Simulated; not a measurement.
# Y2TaN3: from a guess to a relaxed structure

The task: take a trial cell of Y2TaN3 to zero force and stress.

Method: DFT PBE, scalar-relativistic, plane waves, PAW.

## (1) Starting point

The structure is hexagonal, space group P-6m2 (No. 187). Conventional cell: a = 4.015 Å, b = 4.015 Å, c = 8.746 Å, α = 90.00°, β = 90.00°, γ = 120.00°. Y (site symmetry 3m) has 9 N at 3.18 to 3.20 Å and 3 Ta at 3.20 Å in its first shell of neighbours. Ta (site symmetry -6m2) has 3 N at 2.32 Å in its first shell of neighbours. N (site symmetry -6m2) has 3 N at 2.32 Å and 6 Y at 3.18 Å in its first shell of neighbours. N (site symmetry -6m2) is surrounded by 3 Ta at 2.32 Å and 6 Y at 3.20 Å.

Coordinates:

```xyz
6
Lattice="4.0150 0.0000 0.0000 -2.0075 3.4771 0.0000 0.0000 0.0000 8.7464" Properties=species:S:1:pos:R:3 pbc="T T T"
Y     0.0000    2.3181    2.2012
Y     0.0000    2.3181    6.5452
Ta    2.0075    1.1590    0.0000
N     2.0075    1.1590    4.3732
N     0.0000    0.0000    0.0000
N     0.0000    0.0000    4.3732
```

A structure generator made this guess: species swapped into a database cell of Sr2Al3Ge (P-6m2, No. 187), with Y on the Sr sites, N on the Al sites and Ta on the Ge sites. Lengths come from tabulated atomic sizes and are only a guess.

## (2) Probe: one point on a coarse mesh

Input file input.yaml:

```yaml
crystal:
  lattice:
    - [4.01498165, 0.0, 0.0]
    - [-2.00749083, 3.47707611, 0.0]
    - [0.0, 0.0, 8.74643145]
  atoms:
    - { symbol: "Y", position: [0.33333333, 0.66666667, 0.251672] }
    - { symbol: "Y", position: [0.33333333, 0.66666667, 0.748328] }
    - { symbol: Ta, position: [0.66666667, 0.33333333, 0.0] }
    - { symbol: "N", position: [0.66666667, 0.33333333, 0.5] }
    - { symbol: "N", position: [0.0, 0.0, 0.0] }
    - { symbol: "N", position: [0.0, 0.0, 0.5] }
basis:
  ecutwfc: 420
kpoints:
  mp_grid: { grid: [6, 6, 2] }
hamiltonian:
  xc: pbe
scf:
  occupations: { method: gaussian, width: 0.1 }
  lower_state_search: "off"
output:
  forces: true
  stress: true
  eigenvalues: true
```

Run with:

```
dft run input.yaml --threads 1 --pin off --max-ram 2560MiB --backend cpu --events-out ev --progress --plain --runs-dir out
```

Standard output, cut to the lines that bear on the results:

```text
[...]
SCF converged after 9 iterations
Free energy (F): -18775.691651 eV
[...]
E sigma→0 (E₀):  -18775.674396 eV
Entropy (-TS):   -0.034509 eV (-5.752 meV/atom)
Fermi energy:    8.964421 eV
[...]
--- Forces (eV/Å), atoms counted from 1 ---
  atom   1  Y     -0.00000000     0.00000000     2.50152098
  atom   2  Y     -0.00000000    -0.00000000    -2.50152098
  atom   3  Ta    -0.00000000     0.00000000     0.00000000
  atom   4  N     -0.00000000     0.00000000     0.00000000
  atom   5  N     -0.00000000     0.00000000     0.00000000
  atom   6  N      0.00000000     0.00000000     0.00000000
[...]
--- Stress (GPa, compression-positive) ---
      -23.689939      -0.000000       0.000000
       -0.000000     -23.689939       0.000000
        0.000000       0.000000     -15.897271
  P = ⅓ Tr σ = -21.0924 GPa (-210.924 kbar)
--- Band table (eV; the first three rows and the last of 14) ---
[...]
```

It took 9.4 s on 1 thread of Intel Xeon at 2.50GHz (Skylake/Cascade Lake), shared host; peak memory 0.37 GiB.

The probe gives pressure -21.1 GPa, largest force 2.50 eV/Å, gap on this mesh none (metal). A cheap, loose relaxation comes first.

## (3) Spin check on a coarse mesh

input.yaml: that of step 2 with these lines changed.

```diff
@@ -8,3 +8,3 @@
     - { symbol: "Y", position: [0.33333333, 0.66666667, 0.748328] }
-    - { symbol: Ta, position: [0.66666667, 0.33333333, 0.0] }
+    - { symbol: Ta, position: [0.66666667, 0.33333333, 0.0], spin: 1.0 }
     - { symbol: "N", position: [0.66666667, 0.33333333, 0.5] }
@@ -25 +25,4 @@
   eigenvalues: true
+  populations: true
+magnetization:
+  spin_polarized: true
```

Run with:

```
dft run input.yaml --threads 1 --pin off --max-ram 2560MiB --backend cpu --events-out ev --progress --plain --runs-dir out
```

Standard output, cut to the lines that bear on the results:

```text
[...]
SCF converged after 36 iterations
Magnetization: -0.0769 μB (24.9616 up, 25.0384 down)
Absolute magnetization: 0.3519 μB (∫|ρ↑−ρ↓|, with the PAW one-centre terms)
Spin contamination: 0.0337 ħ² per cell (⟨S²⟩ above its minimum at these occupations)
[...]
        0.000000       0.000000     -15.898023
  P = ⅓ Tr σ = -21.0666 GPa (-210.666 kbar)
--- Band table (eV; the first three rows and the last of 28) ---
[...]
--- Löwdin populations: 6 sites ---
  site symbol       q [e]    m [muB]
     0      Y     10.2311     0.0153
     1      Y     10.2311     0.0153
     2     Ta     12.7271     0.0942
     3      N      5.4392    -0.1200
     4      N      5.6875    -0.0040
     5      N      5.4490    -0.0827
  spilling = 0.004700 (of n_electrons = 50.000000)
```

Run time: 62 s. Hardware: 1 thread of Intel Xeon at 2.50GHz (Skylake/Cascade Lake), shared host; peak memory 0.42 GiB.

By site:

```
atom  moment in the atom's sphere (μB)  Löwdin electrons
  Y1                              0.01             10.23
  Y2                              0.01             10.23
 Ta3                              0.04             12.73
  N4                             -0.10              5.44
  N5                              0.00              5.69
  N6                             -0.07              5.45
```

The Löwdin counts miss 0.24 of the 50 electrons, which the atomic orbitals do not span, so they are no charges.

The same cell is solved with trial moments on Ta. The largest site moment that stays is 0.10 μB and the cell's total 0.08 μB. The workflow keeps spin only above 0.25 μB on a site, so the next run goes without spin.

(Continued in part 2 of 3.)
